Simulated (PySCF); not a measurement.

Aim: the ionisation energy of mendelevium from differences of total energies, at each level of theory, and how far each lands from the tabulated value where there is one.

Program: PySCF 2.14.0. Level of theory: unrestricted determinants in a Gaussian basis, no spin-orbit coupling in the energies. These are calculated values, not measurements, unless marked.

**1. Starting point**

```
Element                                   : mendelevium (Z = 101)
Basis                                     : an even-tempered Gaussian basis (17 s from 11 bohr⁻², ratio 2.5; 14 p from 14 bohr⁻², ratio 2.5; 7 d from 26 bohr⁻², ratio 2.5; 4 f from 71 bohr⁻², ratio 2.7; 4 g from 110 bohr⁻², ratio 2.7)
Hamiltonian                               : scalar relativity by spin-free X2C-1e
State 1                                   : Md⁶⁷⁺: [Ar] 3d10 4s2 4p4, high-spin 3P determinant
Needed too, but not shown                 : Md⁶⁶⁺ [Ar] 3d10 4s2 4p5 (2P)
Methods                                   : UHF, LDA, PBE, PBE0, r2SCAN, MN15, BP86, MP2
Core shells frozen in the correlated runs : outer shells: [Ne] (for Md⁶⁷⁺)
```

The outer shells:

Md67+ [Ar] 3d10 4s2 4p4
```
[Ar] core
3d [↑↓][↑↓][↑↓][↑↓][↑↓]
4s [↑↓]
4p [↑↓][↑ ][↑ ]
```

One driver process ran all states and methods and kept the integrals in memory. Each run is shown as the PySCF script that is equivalent to it; the logs are those of the runs themselves. The driver starts from symmetry-adapted Hartree-Fock orbitals, holds the occupation by maximum overlap and uses a logarithmic radial grid for functionals, so a plain start would take other cycles.

The integrals over 158 functions and the set-up took 2.4 s of CPU time.

**2. Md⁶⁷⁺**

UHF:

File input.py:

```python
from pyscf import gto, scf, dft, mp, cc
mol = gto.M(atom="Md 0 0 0", charge=67, spin=2, symmetry="D2h",
            basis=gto.etbs([(0, 17, 11, 2.5), (1, 14, 14, 2.5), (2, 7, 26, 2.5), (3, 4, 71, 2.7), (4, 4, 110, 2.7)]),
            nucmod="G")
mf = scf.UHF(mol).sfx2c1e()
mf.irrep_nelec = {'Ag': (6, 6), 'B1g': (1, 1), 'B2g': (1, 1), 'B3g': (1, 1), 'B1u': (3, 2), 'B2u': (3, 3), 'B3u': (3, 2)}
mf.kernel()
```

The program printed:

```text
damping factor = 0
level_shift factor = 0
DIIS = <class 'pyscf.scf.diis.CDIIS'>
diis_start_cycle = 1
diis_space = 10
diis_damp = 0
SCF conv_tol = 1e-09
SCF conv_tol_grad = None
number electrons alpha = 18  beta = 16
cycle= 1 E= -31654.4384098693  delta_E= -0.00715  |g|= 0.0491  |ddm|= 0.0421
cycle= 2 E= -31654.4384631903  delta_E= -5.33e-05  |g|= 0.00477  |ddm|= 0.00389
cycle= 3 E= -31654.4384636914  delta_E= -5.01e-07  |g|= 4.67e-05  |ddm|= 0.000407
cycle= 4 E= -31654.4384636915  delta_E= -4e-11  |g|= 2.84e-06  |ddm|= 2.14e-06
converged SCF energy = -31654.4384636915  <S^2> = 2.0002874  2S+1 = 3.0001916
```

CPU time 32 s on a shared host, the integrals not counted.

The occupied shells:

```
shell  electrons  mean orbital energy (eV)  spread (eV)  rms radius (bohr)
 1s α          1                 -150835.0            0             0.0131
 1s β          1                 -150827.5            0             0.0131
 2s α          1                  -32895.1            0             0.0533
 2s β          1                  -32890.9            0             0.0533
 2p α          3                  -27444.1        4.886             0.0516
 2p β          3                  -27436.2        3.662             0.0516
 3s α          1                  -11618.2            0              0.134
 3s β          1                  -11610.4            0              0.134
 3p α          3                  -10093.9        8.659              0.141
 3p β          3                  -10083.3        2.923              0.141
 3d α          5                   -8880.0        7.803              0.129
 3d β          5                   -8875.0        4.102              0.129
 4s α          1                   -5621.0            0              0.269
 4s β          1                   -5580.5            0              0.269
 4p α          3                   -5040.9       11.288              0.287
 4p β          1                   -5023.0            0              0.287
```

⟨S²⟩ = 2.000, ⟨L²⟩ = 2.00.

Spin-orbit constants on these orbitals (cm⁻¹; bare nucleus, screened nucleus, mean field): 4p 2435000, 2387000, 2378000. To first order in LS coupling the lowest level has J = 2 and lies 147 eV below the centre of the term.

Spin-orbit coupling is strong in this species (close to jj coupling), so the high-spin LS determinant is a model state, not a physical level.

LDA:

Changes to input.py:

```diff
@@ -4,3 +4,3 @@
             nucmod="G")
-mf = scf.UHF(mol).sfx2c1e()
+mf = dft.UKS(mol, xc="LDA,VWN").sfx2c1e()
 mf.irrep_nelec = {'Ag': (6, 6), 'B1g': (1, 1), 'B2g': (1, 1), 'B3g': (1, 1), 'B1u': (3, 2), 'B2u': (3, 3), 'B3u': (3, 2)}
```

The program printed:

```text
damping factor = 0
level_shift factor = 0
DIIS = <class 'pyscf.scf.diis.CDIIS'>
diis_start_cycle = 1
diis_space = 10
diis_damp = 0
SCF conv_tol = 1e-09
SCF conv_tol_grad = None
number electrons alpha = 18  beta = 16
XC functionals = LDA,VWN
    P. A. M. Dirac.,  Math. Proc. Cambridge Philos. Soc. 26, 376 (1930)
    F. Bloch.,  Z. Phys. 57, 545 (1929)
    S. H. Vosko, L. Wilk, and M. Nusair.,  Can. J. Phys. 58, 1200 (1980)
cycle= 1 E= -31640.130936507  delta_E= -0.0486  |g|= 0.133  |ddm|= 0.0527
cycle= 2 E= -31640.13096328  delta_E= -2.68e-05  |g|= 0.0133  |ddm|= 0.00237
cycle= 3 E= -31640.130963757  delta_E= -4.77e-07  |g|= 0.000776  |ddm|= 0.00034
cycle= 4 E= -31640.130963759  delta_E= -1.96e-09  |g|= 6.8e-06  |ddm|= 2.13e-05
cycle= 5 E= -31640.130963759  delta_E= 4e-11  |g|= 5.5e-08  |ddm|= 1.88e-07
converged SCF energy = -31640.130963759  <S^2> = 2.0000359  2S+1 = 3.0000239
```

It used 1.6 s of CPU time after the integrals (shared host).

PBE:

Changes to input.py:

```diff
@@ -4,3 +4,3 @@
             nucmod="G")
-mf = dft.UKS(mol, xc="LDA,VWN").sfx2c1e()
+mf = dft.UKS(mol, xc="PBE").sfx2c1e()
 mf.irrep_nelec = {'Ag': (6, 6), 'B1g': (1, 1), 'B2g': (1, 1), 'B3g': (1, 1), 'B1u': (3, 2), 'B2u': (3, 3), 'B3u': (3, 2)}
```

The program printed:

```text
damping factor = 0
level_shift factor = 0
DIIS = <class 'pyscf.scf.diis.CDIIS'>
diis_start_cycle = 1
diis_space = 10
diis_damp = 0
SCF conv_tol = 1e-09
SCF conv_tol_grad = None
number electrons alpha = 18  beta = 16
XC functionals = PBE
    J. P. Perdew, K. Burke, and M. Ernzerhof.,  Phys. Rev. Lett. 77, 3865 (1996)
    J. P. Perdew, K. Burke, and M. Ernzerhof.,  Phys. Rev. Lett. 78, 1396 (1997)
    J. P. Perdew, K. Burke, and M. Ernzerhof.,  Phys. Rev. Lett. 77, 3865 (1996)
    J. P. Perdew, K. Burke, and M. Ernzerhof.,  Phys. Rev. Lett. 78, 1396 (1997)
cycle= 1 E= -31661.3887568761  delta_E= -0.0478  |g|= 0.0736  |ddm|= 0.055
cycle= 2 E= -31661.3887633625  delta_E= -6.49e-06  |g|= 0.00212  |ddm|= 0.00114
cycle= 3 E= -31661.3887633768  delta_E= -1.43e-08  |g|= 0.000112  |ddm|= 4.92e-05
cycle= 4 E= -31661.3887633768  delta_E= -4e-11  |g|= 9.7e-06  |ddm|= 3.4e-06
converged SCF energy = -31661.3887633768  <S^2> = 2.0000549  2S+1 = 3.0000366
```

It used 1.7 s of CPU time after the integrals (shared host).

PBE0:

Changes to input.py:

```diff
@@ -4,3 +4,3 @@
             nucmod="G")
-mf = dft.UKS(mol, xc="PBE").sfx2c1e()
+mf = dft.UKS(mol, xc="PBE0").sfx2c1e()
 mf.irrep_nelec = {'Ag': (6, 6), 'B1g': (1, 1), 'B2g': (1, 1), 'B3g': (1, 1), 'B1u': (3, 2), 'B2u': (3, 3), 'B3u': (3, 2)}
```

The program printed:

```text
damping factor = 0
level_shift factor = 0
DIIS = <class 'pyscf.scf.diis.CDIIS'>
diis_start_cycle = 1
diis_space = 10
diis_damp = 0
SCF conv_tol = 1e-09
SCF conv_tol_grad = None
number electrons alpha = 18  beta = 16
XC functionals = PBE0
    C. Adamo and V. Barone.,  J. Chem. Phys. 110, 6158 (1999)
    M. Ernzerhof and G. E. Scuseria.,  J. Chem. Phys. 110, 5029 (1999)
cycle= 1 E= -31660.1281941072  delta_E= -0.0287  |g|= 0.0517  |ddm|= 0.0464
cycle= 2 E= -31660.1281994462  delta_E= -5.34e-06  |g|= 0.00132  |ddm|= 0.00105
cycle= 3 E= -31660.1281994538  delta_E= -7.57e-09  |g|= 6.68e-05  |ddm|= 4.09e-05
cycle= 4 E= -31660.1281994538  delta_E= -3.64e-12  |g|= 7.74e-06  |ddm|= 2.59e-06
converged SCF energy = -31660.1281994538  <S^2> = 2.0000946  2S+1 = 3.0000631
```

It used 4.5 s of CPU time after the integrals (shared host).

r2SCAN:

Changes to input.py:

```diff
@@ -4,3 +4,3 @@
             nucmod="G")
-mf = dft.UKS(mol, xc="PBE0").sfx2c1e()
+mf = dft.UKS(mol, xc="R2SCAN").sfx2c1e()
 mf.irrep_nelec = {'Ag': (6, 6), 'B1g': (1, 1), 'B2g': (1, 1), 'B3g': (1, 1), 'B1u': (3, 2), 'B2u': (3, 3), 'B3u': (3, 2)}
```

The program printed:

```text
damping factor = 0
level_shift factor = 0
DIIS = <class 'pyscf.scf.diis.CDIIS'>
diis_start_cycle = 1
diis_space = 10
diis_damp = 0
SCF conv_tol = 1e-09
SCF conv_tol_grad = None
number electrons alpha = 18  beta = 16
XC functionals = R2SCAN
    J. W. Furness, A. D. Kaplan, J. Ning, J. P. Perdew, and J. Sun.,  J. Phys. Chem. Lett. 11, 8208-8215 (2020)
    J. W. Furness, A. D. Kaplan, J. Ning, J. P. Perdew, and J. Sun.,  J. Phys. Chem. Lett. 11, 9248-9248 (2020)
    J. W. Furness, A. D. Kaplan, J. Ning, J. P. Perdew, and J. Sun.,  J. Phys. Chem. Lett. 11, 8208-8215 (2020)
    J. W. Furness, A. D. Kaplan, J. Ning, J. P. Perdew, and J. Sun.,  J. Phys. Chem. Lett. 11, 9248-9248 (2020)
cycle= 1 E= -31660.0354224241  delta_E= -0.0258  |g|= 0.0645  |ddm|= 0.046
cycle= 2 E= -31660.0354291628  delta_E= -6.74e-06  |g|= 0.00294  |ddm|= 0.00139
cycle= 3 E= -31660.0354291941  delta_E= -3.13e-08  |g|= 0.000346  |ddm|= 9.08e-05
cycle= 4 E= -31660.0354291945  delta_E= -3.89e-10  |g|= 7.67e-06  |ddm|= 9.05e-06
converged SCF energy = -31660.0354291945  <S^2> = 2.0001363  2S+1 = 3.0000909
```

It used 3.5 s of CPU time after the integrals (shared host).

MN15:

Changes to input.py:

```diff
@@ -4,3 +4,3 @@
             nucmod="G")
-mf = dft.UKS(mol, xc="R2SCAN").sfx2c1e()
+mf = dft.UKS(mol, xc="MN15").sfx2c1e()
 mf.irrep_nelec = {'Ag': (6, 6), 'B1g': (1, 1), 'B2g': (1, 1), 'B3g': (1, 1), 'B1u': (3, 2), 'B2u': (3, 3), 'B3u': (3, 2)}
```

The program printed:

```text
damping factor = 0
level_shift factor = 0
DIIS = <class 'pyscf.scf.diis.CDIIS'>
diis_start_cycle = 1
diis_space = 10
diis_damp = 0
SCF conv_tol = 1e-09
SCF conv_tol_grad = None
number electrons alpha = 18  beta = 16
XC functionals = MN15
    H. S. Yu, X. He, S. L. Li, and D. G. Truhlar.,  Chem. Sci. 7, 5032-5051 (2016)
    H. S. Yu, X. He, S. L. Li, and D. G. Truhlar.,  Chem. Sci. 7, 5032-5051 (2016)
cycle= 1 E= -31686.0151522163  delta_E= -0.515  |g|= 1.73  |ddm|= 0.131
cycle= 2 E= -31686.01547565  delta_E= -0.000323  |g|= 0.0577  |ddm|= 0.00522
cycle= 3 E= -31686.0154794107  delta_E= -3.76e-06  |g|= 0.00575  |ddm|= 0.000839
cycle= 4 E= -31686.0154794967  delta_E= -8.59e-08  |g|= 0.000268  |ddm|= 0.000136
cycle= 5 E= -31686.0154794968  delta_E= -1.75e-10  |g|= 1.47e-06  |ddm|= 6.62e-06
converged SCF energy = -31686.0154794968  <S^2> = 2.0000639  2S+1 = 3.0000426
```

It used 7.6 s of CPU time after the integrals (shared host).

BP86:

Changes to input.py:

```diff
@@ -4,3 +4,3 @@
             nucmod="G")
-mf = dft.UKS(mol, xc="MN15").sfx2c1e()
+mf = dft.UKS(mol, xc="B88,P86").sfx2c1e()
 mf.irrep_nelec = {'Ag': (6, 6), 'B1g': (1, 1), 'B2g': (1, 1), 'B3g': (1, 1), 'B1u': (3, 2), 'B2u': (3, 3), 'B3u': (3, 2)}
```

The program printed:

```text
damping factor = 0
level_shift factor = 0
DIIS = <class 'pyscf.scf.diis.CDIIS'>
diis_start_cycle = 1
diis_space = 10
diis_damp = 0
SCF conv_tol = 1e-09
SCF conv_tol_grad = None
number electrons alpha = 18  beta = 16
XC functionals = B88,P86
    A. D. Becke.,  Phys. Rev. A 38, 3098 (1988)
    J. P. Perdew.,  Phys. Rev. B 33, 8822 (1986)
cycle= 1 E= -31664.2656616745  delta_E= -0.0489  |g|= 0.0838  |ddm|= 0.0599
cycle= 2 E= -31664.2656687478  delta_E= -7.07e-06  |g|= 0.00331  |ddm|= 0.0013
cycle= 3 E= -31664.2656687705  delta_E= -2.27e-08  |g|= 0.000229  |ddm|= 7e-05
cycle= 4 E= -31664.2656687707  delta_E= -1.53e-10  |g|= 1.01e-05  |ddm|= 5.87e-06
converged SCF energy = -31664.2656687707  <S^2> = 2.0000535  2S+1 = 3.0000357
```

It used 1.7 s of CPU time after the integrals (shared host).

MP2 (outer shells):

Changes to input.py:

```diff
@@ -4,4 +4,5 @@
             nucmod="G")
-mf = dft.UKS(mol, xc="B88,P86").sfx2c1e()
+mf = scf.UHF(mol).sfx2c1e()
 mf.irrep_nelec = {'Ag': (6, 6), 'B1g': (1, 1), 'B2g': (1, 1), 'B3g': (1, 1), 'B1u': (3, 2), 'B2u': (3, 3), 'B3u': (3, 2)}
 mf.kernel()
+mp.UMP2(mf, frozen=5).kernel()
```

This step left no log, only its results.

It used 5 s of CPU time after the integrals (shared host).

With 24 electrons correlated, the MP2 correlation energy is -1.22262 hartree (-0.42464 same spin, -0.79797 opposite spin); the SCS form gives -1.09912. Largest pairs of shells: 3d-3d -0.4212, 3p-3d -0.2034, 3d-4p -0.1479, 4p-4p -0.0926, 3d-4s -0.0693.

Radial density 4πr²ρ of Md⁶⁷⁺ at UHF, without picture-change correction:

```
r (bohr)  density  spin density
0.000253     15.6         0.000
0.000426     27.2         0.000
0.000716     46.3         0.001
 0.00120     74.3         0.003
 0.00203      111         0.013
 0.00341      149         0.051
 0.00573      166         0.198
 0.00965      147         0.684
  0.0162      131         1.778
  0.0273      183         2.415
  0.0459      182         0.271
  0.0772      152         2.765
   0.130      153         1.436
   0.218     48.9         7.835
   0.367     12.4         4.514
   0.618   0.0885         0.031
```

**3. Differences of total energies**

Ionisation energy: Md⁶⁶⁺ [Ar] 3d10 4s2 4p5 (2P) → Md⁶⁷⁺ [Ar] 3d10 4s2 4p4 (3P).

```
                method  value (eV)  less the reference (eV)
                   UHF      4941.4                   +141.4
                   LDA      4944.6                   +144.6
                   PBE      4943.8                   +143.8
                  PBE0      4943.7                   +143.7
                r2SCAN      4943.9                   +143.9
                  MN15      4951.1                   +151.1
                  BP86      4944.7                   +144.7
    MP2 (outer shells)      4943.2                   +143.2
SCS-MP2 (outer shells)      4943.0                   +143.0
```

Reference: 4800 ± 40 eV (theoretical estimate listed by NIST; NIST Atomic Spectra Database, ionization energies). Spin-orbit coupling is strong in these open shells (close to jj coupling). The scalar numbers leave it out, so it can dominate the gap to the real levels. For this ion Breit and QED terms and the two-electron picture change, all absent here, are large against electron correlation.

The differences also use runs on Md⁶⁶⁺ [Ar] 3d10 4s2 4p5 (2P), which are not shown here.

**4. Outcome**

| quantity | value |
| --- | --- |
| ionisation energy, Md⁶⁶⁺ | UHF 4941.4, MP2 (outer shells) 4943.2 eV; reference 4800 ± 40 |

The methods span 9.684 eV, from UHF (4941.4) to MN15 (4951.1). The reference is uncertain or not like for like (spin-orbit coupling or other relativistic terms), so no ranking of close methods is drawn. All values hold for this basis alone; no basis-set limit was taken.
